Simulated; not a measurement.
# AlGaN₂: a line through an energy map

How does the energy of AlGaN₂ (P3m1, No. 156; 4 atoms in the cell) vary with lattice constant c, at lattice constant a (and b) = 3.098 Å?

Method: DFT PBE, scalar-relativistic, plane waves, PAW.

18 further runs of the same task are left out: 1 that didn't finish, 17 set aside as unsound or not needed.

## (1) The starting structure

It takes space group P3m1 (No. 156, trigonal). The conventional cell has a = 3.172 Å, b = 3.172 Å, c = 5.143 Å, α = 90.00°, β = 90.00°, γ = 120.00°. Al (site symmetry 3m) has 4 N at 1.91 to 1.92 Å as nearest neighbours. Ga (site symmetry 3m) is surrounded by 4 N at 1.95 to 1.98 Å. N (site symmetry 3m) has 3 Al at 1.92 Å and 1 Ga at 1.98 Å as nearest neighbours. N (site symmetry 3m) has 1 Al at 1.91 Å and 3 Ga at 1.95 Å as nearest neighbours.

Coordinates:

```cif
data_structure
_symmetry_space_group_name_H-M 'P 1'
_symmetry_Int_Tables_number 1
_cell_length_a 3.1721
_cell_length_b 3.1721
_cell_length_c 5.1428
_cell_angle_alpha 90.000
_cell_angle_beta 90.000
_cell_angle_gamma 120.000
_cell_volume 44.82
loop_
_atom_site_label
_atom_site_type_symbol
_atom_site_fract_x
_atom_site_fract_y
_atom_site_fract_z
_atom_site_occupancy
Al1 Al 0.00000 0.00000 0.99927 1
Ga1 Ga 0.66667 0.33333 0.49724 1
N1 N 0.66667 0.33333 0.11170 1
N2 N 0.00000 0.00000 0.62818 1
```

It goes back to an entry of the Materials Project, which need not be the stable form.

This cell was relaxed beforehand with the same method: volume 11.20 Å³/atom, gap on the mesh 2.69 eV.

## (2) Plan of the line

The energy is mapped over the lattice constants a and c of the conventional cell.

- lattice constant a (and b): 7 values from 2.950 to 3.394 Å
- lattice constant c: 7 values from 4.731 to 5.554 Å

Nothing else is relaxed (fractional coordinates fixed). Energies count from the relaxed crystal. Points are written as (first, second).

## (3) The run at (3.098 Å, 4.731 Å)

File input.yaml:

```yaml
crystal:
  lattice:
    - [3.0981, 0.0, 0.0]
    - [-1.54905, 2.6830333035, 0.0]
    - [0.0, 0.0, 4.7313]
  atoms:
    - { symbol: Al, position: [0.0, 0.0, 0.9992699355] }
    - { symbol: Ga, position: [0.6666666667, 0.3333333333, 0.4972431078] }
    - { symbol: "N", position: [0.6666666667, 0.3333333333, 0.1117038913] }
    - { symbol: "N", position: [0.0, 0.0, 0.6281830753] }
basis:
  ecutwfc: 520.0
kpoints:
  mp_grid: { grid: [12, 12, 6] }
hamiltonian:
  xc: pbe
scf:
  occupations: { method: gaussian, width: 0.05 }
output:
  forces: true
  stress: true
  eigenvalues: true
```

Started as:

```console
> dft run input.yaml --threads 1 --pin off --max-ram 2048MiB --backend cpu --events-out ev --progress --plain --runs-dir out
```

The log of the run, shortened:

```text
Warning: RAYON_NUM_THREADS=1 ignored (pool sized by the plan → 1); use --threads N
[...]
Pseudopotentials: kind: paw
Pseudopotential: Al, paw, valence charge 3, recommended cutoff 420 eV (normal), Al.paw
Pseudopotential: Ga, paw, valence charge 13, recommended cutoff 420 eV (normal), Ga.paw
Pseudopotential: N, paw, valence charge 5, recommended cutoff 420 eV (normal), N.paw
Functional definition: PBE
[...]
Crystal: 4 atoms, lattice volume = 39.328 Å³
Basis set: ecut = 520 eV, 1085 PW (Γ), exchange–correlation on 48×48×72 points (8 copies of the dense FFT grid, shifted against one another)
Bands: 17, of which v1, the nominal top of the filled ones, is band 13 counted from 1 (12 counted from 0)
Symmetry: 6 space group operations
Space group: P3m1 (ITA 156), of the structure as read, at distance tolerance 3.4e-5 Å
k-points: 100 of 864 (time reversal used)
[...]
SCF iter   1: F=—  HF=-5091.510899 eV  |F-HF|=—  |Δ(HF+E_count)|=         —  Δρ=2.16e-3  dr2=2.99e-3  ethr=1.77e-3  ⟨swp⟩=5.2  Hψ=8661  notcnv=0
[...]
SCF iter   6: F=-5091.510144 eV  HF=-5091.510144 eV  |F-HF|=2.62e-9  |Δ(HF+E_count)|=   4.15e-8  Δρ=5.26e-6  dr2=7.79e-9  ethr=3.85e-10  ⟨swp⟩=4.6  Hψ=7029  notcnv=0
[...]
SCF converged after 6 iterations
Free energy (F): -5091.510144 eV
[...]
E sigma→0 (E₀):  -5091.510144 eV
Fermi energy:    11.841311 eV
[...]
--- Forces (eV/Å), atoms counted from 1 ---
  atom   1  Al     0.00000000    -0.00000000     1.45840052
  atom   2  Ga     0.00000000     0.00000000     1.19907551
  atom   3  N     -0.00000000    -0.00000000    -1.27212522
  atom   4  N     -0.00000000    -0.00000000    -1.38533032
[...]
--- Stress (GPa, compression-positive) ---
       21.325090       0.000000       0.000000
       -0.000000      21.325090       0.000000
        0.000000       0.000000      54.505827
  P = ⅓ Tr σ = 32.3853 GPa (323.853 kbar)
--- Band table (eV; the first three rows and the last of 100) ---
  k-point 0: bands = ["-6.4934", "-4.8081", "-3.2304", "-3.2304", "-2.9028", "-2.9028", "-1.9284", "2.9533", "8.4961", "8.4961", "9.9038", "9.9038", "10.0078", "13.6748", "15.7774", "20.7156", "20.7156"]
[...]
```

Run time: 8.5 s. Hardware: 1 thread of Arm Neoverse V1, shared host; peak memory 0.38 GiB.

Energy on the map's scale: 159 meV/atom.

## (4) The run at (3.098 Å, 4.869 Å)

input.yaml: that of step 3 with these lines changed.

```diff
@@ -4,3 +4,3 @@
     - [-1.54905, 2.6830333035, 0.0]
-    - [0.0, 0.0, 4.7313]
+    - [0.0, 0.0, 4.8685]
   atoms:
@@ -22 +22,5 @@
   eigenvalues: true
+  write_density: true
+  write_potential: true
+  elf: true
+  volumetric_format: npy
```

Started as:

```console
> dft run input.yaml --threads 1 --pin off --max-ram 2048MiB --backend cpu --events-out ev --progress --plain --runs-dir out
```

The log of the run:

```text
Warning: RAYON_NUM_THREADS=1 ignored (pool sized by the plan → 1); use --threads N
Engine: dft, aarch64-unknown-linux-gnu
Pseudopotentials: kind: paw
Pseudopotential: Al, paw, valence charge 3, recommended cutoff 420 eV (normal), Al.paw
Pseudopotential: Ga, paw, valence charge 13, recommended cutoff 420 eV (normal), Ga.paw
Pseudopotential: N, paw, valence charge 5, recommended cutoff 420 eV (normal), N.paw
Functional definition: PBE
  parameter kappa = 0.804
  parameter beta = 0.06672455060314922
  exchange = pbe_x(kappa = kappa, mu = beta*pi^2/3)
  correlation = pbe_c(beta = beta)
Crystal: 4 atoms, lattice volume = 40.468 Å³
Basis set: ecut = 520 eV, 1087 PW (Γ), exchange–correlation on 48×48×80 points (8 copies of the dense FFT grid, shifted against one another)
Bands: 17, of which v1, the nominal top of the filled ones, is band 13 counted from 1 (12 counted from 0)
Symmetry: 6 space group operations
Space group: P3m1 (ITA 156), of the structure as read, at distance tolerance 3.4e-5 Å
k-points: 100 of 864 (time reversal used)
Non-local potential: Al, projectors of the file, l = 0: 2, l = 1: 2, l = 2: 1
Non-local potential: Ga, projectors of the file, l = 0: 2, l = 1: 2, l = 2: 3, l = 3: 1
Non-local potential: N, projectors of the file, l = 0: 2, l = 1: 2, l = 2: 1
PAW form: soft (Blöchl's): semilocal exchange-correlation on the pseudo side does not see the compensation charge
PAW one-centre angular grid: Al, 110 points (default); XC on 64 Gauss nodes
PAW one-centre angular grid: Ga, 590 points (default); XC on 64 Gauss nodes
PAW one-centre angular grid: N, 110 points (default); XC on 64 Gauss nodes
Initial density: superposition of atomic densities (neutral atoms: chi_scale 0, normalization atom), corrected by the library's trained network
Initial wavefunctions: pseudopotential atomic-orbital guess
Functional: x = pbe(κ = 0.804, μ = 0.2195149727645171), c = pbe(β = 0.06672455060314922)
SCF iter   1: F=—  HF=-5091.821494 eV  |F-HF|=—  |Δ(HF+E_count)|=         —  Δρ=2.00e-3  dr2=3.13e-3  ethr=1.77e-3  ⟨swp⟩=5.1  Hψ=8556  notcnv=0
preconditioner: auto → none  [insulator: Δε(μ)=3.507 eV  Ē_g=16.196 eV  σ=0.050 eV  W_gap=1.00  n_scr=8 (ndim 8)  ℏωp=29.8 eV  f_vac=0.000  D(μ)=0.00/eV (n_scr^D=0)  ε∞_Penn≈4.4]
SCF iter   2: F=—  HF=-5091.820933 eV  |F-HF|=—  |Δ(HF+E_count)|=   5.61e-4  Δρ=8.89e-4  dr2=4.32e-4  ethr=1.20e-5  ⟨swp⟩=2.5  Hψ=3567  notcnv=0
SCF iter   3: F=—  HF=-5091.820889 eV  |F-HF|=—  |Δ(HF+E_count)|=   4.43e-5  Δρ=2.94e-4  dr2=5.64e-5  ethr=1.66e-6  ⟨swp⟩=2.0  Hψ=2812  notcnv=0
SCF iter   4: F=—  HF=-5091.820953 eV  |F-HF|=—  |Δ(HF+E_count)|=   6.41e-5  Δρ=1.21e-4  dr2=1.89e-6  ethr=2.17e-7  ⟨swp⟩=2.0  Hψ=2809  notcnv=0
SCF iter   5: F=—  HF=-5091.820954 eV  |F-HF|=—  |Δ(HF+E_count)|=   1.83e-6  Δρ=2.37e-5  dr2=1.38e-7  ethr=7.26e-9  ⟨swp⟩=2.1  Hψ=2801  notcnv=0
SCF iter   6: F=-5091.820955 eV  HF=-5091.820955 eV  |F-HF|=1.36e-9  |Δ(HF+E_count)|=   1.72e-8  Δρ=6.20e-6  dr2=9.12e-9  ethr=3.85e-10  ⟨swp⟩=8.7  Hψ=12196  notcnv=0
SCF 1 converged in 6 iterations: F = -5091.820955 eV  dr2 = 9.12e-9
SCF converged after 6 iterations
Free energy (F): -5091.820955 eV
Harris-Foulkes:  -5091.820955 eV  (|F-HF|=1.36e-9)
Internal energy: -5091.820955 eV  (E = F + TS)
E sigma→0 (E₀):  -5091.820955 eV
Fermi energy:    11.300254 eV
--- Per-component energies (eV) ---
  E_band       = 25.892799
  E_kinetic    = 413.468190
  E_local      = -2486.050300  (includes V_loc(G=0)·N_el)
  E_nonlocal   = 531.571990
  E_hartree    = 1136.604800
  E_xc         = -232.913629
  E_vxc        = -245.103018  (∫ρ·V_xc dr)
  E_paw        = -2716.234727  (= ΣΔE_a)
  E_vpaw       = -461.206225  (= ΣTr[D̂ρ^β])
  E_aug_tail   = 0.000007  (compensation charges beyond the density's cutoff)
  E_ewald      = -1738.267286
  E_smearing   = -0.000000  (= −TS)
  E_closure    = 0.000000  (closes the sum)
  Σ components = -5091.820955   (vs F -5091.820955, Δ=0.00e0)
--- Forces (eV/Å), atoms counted from 1 ---
  atom   1  Al     0.00000000    -0.00000000     0.65853490
  atom   2  Ga    -0.00000000     0.00000000     0.46961080
  atom   3  N      0.00000000     0.00000000    -0.54303013
  atom   4  N     -0.00000000    -0.00000000    -0.58511181
  max |Σ_I F_I| component: 3.76e-6 eV/Å
--- Stress (GPa, compression-positive) ---
       18.210102       0.000000      -0.000000
        0.000000      18.210102       0.000000
       -0.000000       0.000000      33.565083
  P = ⅓ Tr σ = 23.3284 GPa (233.284 kbar)
--- Band table (eV; the first three rows and the last of 100) ---
  k-point 0: bands = ["-6.6650", "-5.1044", "-3.6287", "-3.6287", "-3.3076", "-3.3076", "-2.4500", "2.6298", "8.2487", "8.2487", "9.5312", "9.5422", "9.5422", "13.0578", "15.4258", "19.9908", "20.3807"]
  k-point 1: bands = ["-6.5604", "-5.1653", "-3.6288", "-3.6288", "-3.3083", "-3.3083", "-2.7016", "3.1280", "8.3001", "8.3001", "8.9105", "9.4879", "9.4879", "13.5595", "15.5087", "19.8101", "20.3292"]
  k-point 2: bands = ["-6.2789", "-5.3644", "-3.6290", "-3.6290", "-3.3095", "-3.3095", "-3.1313", "4.2958", "7.6243", "8.4207", "8.4207", "9.3611", "9.3611", "14.4645", "15.6541", "19.4367", "20.3068"]
  k-point 99: bands = ["-5.2425", "-4.4379", "-3.5181", "-3.4126", "-3.3359", "-2.7259", "-1.6618", "3.1081", "4.3105", "5.0310", "5.3678", "8.2806", "8.5414", "16.8339", "16.9913", "17.3293", "17.6343"]
```

Wall time 13 s (1 thread of Arm Neoverse V1, shared host); peak memory 0.38 GiB.

Density in a lattice plane of the grid's cell (edges 3.10 and 4.87 Å, at 0.000 of the third edge), which holds Al and N.

Ten even steps from ' ' (0.06 e/Å³) to '@' (3.69 e/Å³):
```
                                
                                
....                          ..
::::....                  ....::
++==--....              ....--==
@@%%++--..              ..--++%%
@@@@##==::..          ..::==##@@
@@@@##==::..          ..::==##@@
%%##++--....          ....--++##
==--::....              ....::--
......                      ....
                                
                                
                                
                                
                                
              ......            
            ..........          
            ..........          
                                
```
Columns run along the first of these edges and rows up along the second, over one cell in 16 and 20 even steps from the bottom left corner. Atoms in the plane (fractional): Al at (1.00, 1.00), N at (1.00, 0.63).

ELF in the same plane.

Values, 12 rows by 8 columns:
```
0.03 0.04 0.13 0.28 0.34 0.28 0.13 0.03
0.84 0.76 0.36 0.11 0.07 0.11 0.36 0.76
0.86 0.86 0.67 0.22 0.07 0.22 0.67 0.86
0.23 0.67 0.76 0.34 0.14 0.34 0.76 0.67
0.23 0.69 0.76 0.29 0.18 0.29 0.76 0.69
0.76 0.78 0.56 0.22 0.22 0.22 0.56 0.78
0.51 0.45 0.26 0.18 0.20 0.18 0.26 0.45
0.10 0.10 0.12 0.18 0.21 0.18 0.12 0.10
0.07 0.11 0.24 0.41 0.47 0.41 0.24 0.11
0.05 0.17 0.52 0.66 0.68 0.66 0.52 0.17
0.01 0.03 0.64 0.76 0.76 0.77 0.63 0.02
0.03 0.00 0.41 0.69 0.69 0.69 0.41 0.01
```
Columns run along the first of these edges and rows up along the second, over one cell in 8 and 12 even steps from the bottom left corner. Atoms in the plane (fractional): Al at (1.00, 1.00), N at (1.00, 0.63).

Both are smooth fields of the valence electrons: close to the nuclei they are not physical.

Outside the cores ELF peaks at 0.90 on the N–Al line, 0.8 Å from N; 0.83 in the shell around N, 0.6 Å from N.

Energy on the map's scale: 82 meV/atom.

(Continued in part 2 of 2.)
